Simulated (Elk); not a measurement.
## SnTe under changes of volume

One of the cells (47.091 Å³/atom); the others are scaled copies at fixed shape and fractional positions:

```
CELL_PARAMETERS angstrom
0.00000 3.61115 3.61115
3.61115 0.00000 3.61115
3.61115 3.61115 0.00000
ATOMIC_POSITIONS crystal
Te 0.25000 0.25000 0.25000
Sn 0.00000 0.00000 0.00000
```

Measurements of this composition are mostly on another form, of space group No. 225.

```yaml
Program: Elk 11.2.3 (patched build)
Functional: PBEsol
Potentials_or_basis: APW+lo converged
rgkmax: 10
k_mesh: 7 × 7 × 7
Occupations: fermi-dirac, width 0.05 eV
Spin: no spin polarisation
```

| volume (Å³/atom) | energy over the lowest point (meV/atom) | gap on the mesh (eV) |
| --- | --- | --- |
| 44.265 | 0.00 | 0.13 |
| 45.207 | 0.78 | 0.19 |
| 46.149 | 4.62 | 0.24 |
| 47.091 | ? | ? |
| 48.033 | 20.50 | 0.33 |
| 48.974 | 32.00 | 0.37 |
| 49.916 | 45.59 | 0.41 |

Problem. What does the run at 47.091 Å³/atom give?

Solution. Energy over the lowest point 11.20 meV/atom; gap on the mesh 0.29 eV.

Worked out: A Birch-Murnaghan fit of order 3 (a polynomial in V^(-2/3)) to the other rows has its minimum at 44.51 Å³/atom with B0 = V·E''(V) = 27 GPa and B' = 3.7. It gives 11.29 meV/atom at 47.091 Å³/atom, against the run's 11.20. A straight line through the other rows of the gap, of slope 2.3 eV per unit of ln V, gives 0.28 eV, against the run's 0.29.

Energies are extrapolated to zero smearing.

Caveats: spin-orbit coupling is left out, which moves the levels of the heavy elements; an odd mesh through Γ misses points on the zone boundary, where band edges often lie; some core charge leaks from the spheres.

Run times: 7 timed runs behind this (PBEsol equation of state; inputs of 2 atoms) needed 2.3 to 2.8 min of wall time each (median 2.5 min), on 2 threads of Arm Neoverse V2. Launch command: `OMP_NUM_THREADS=2 elk`. The hosts were shared with other jobs.
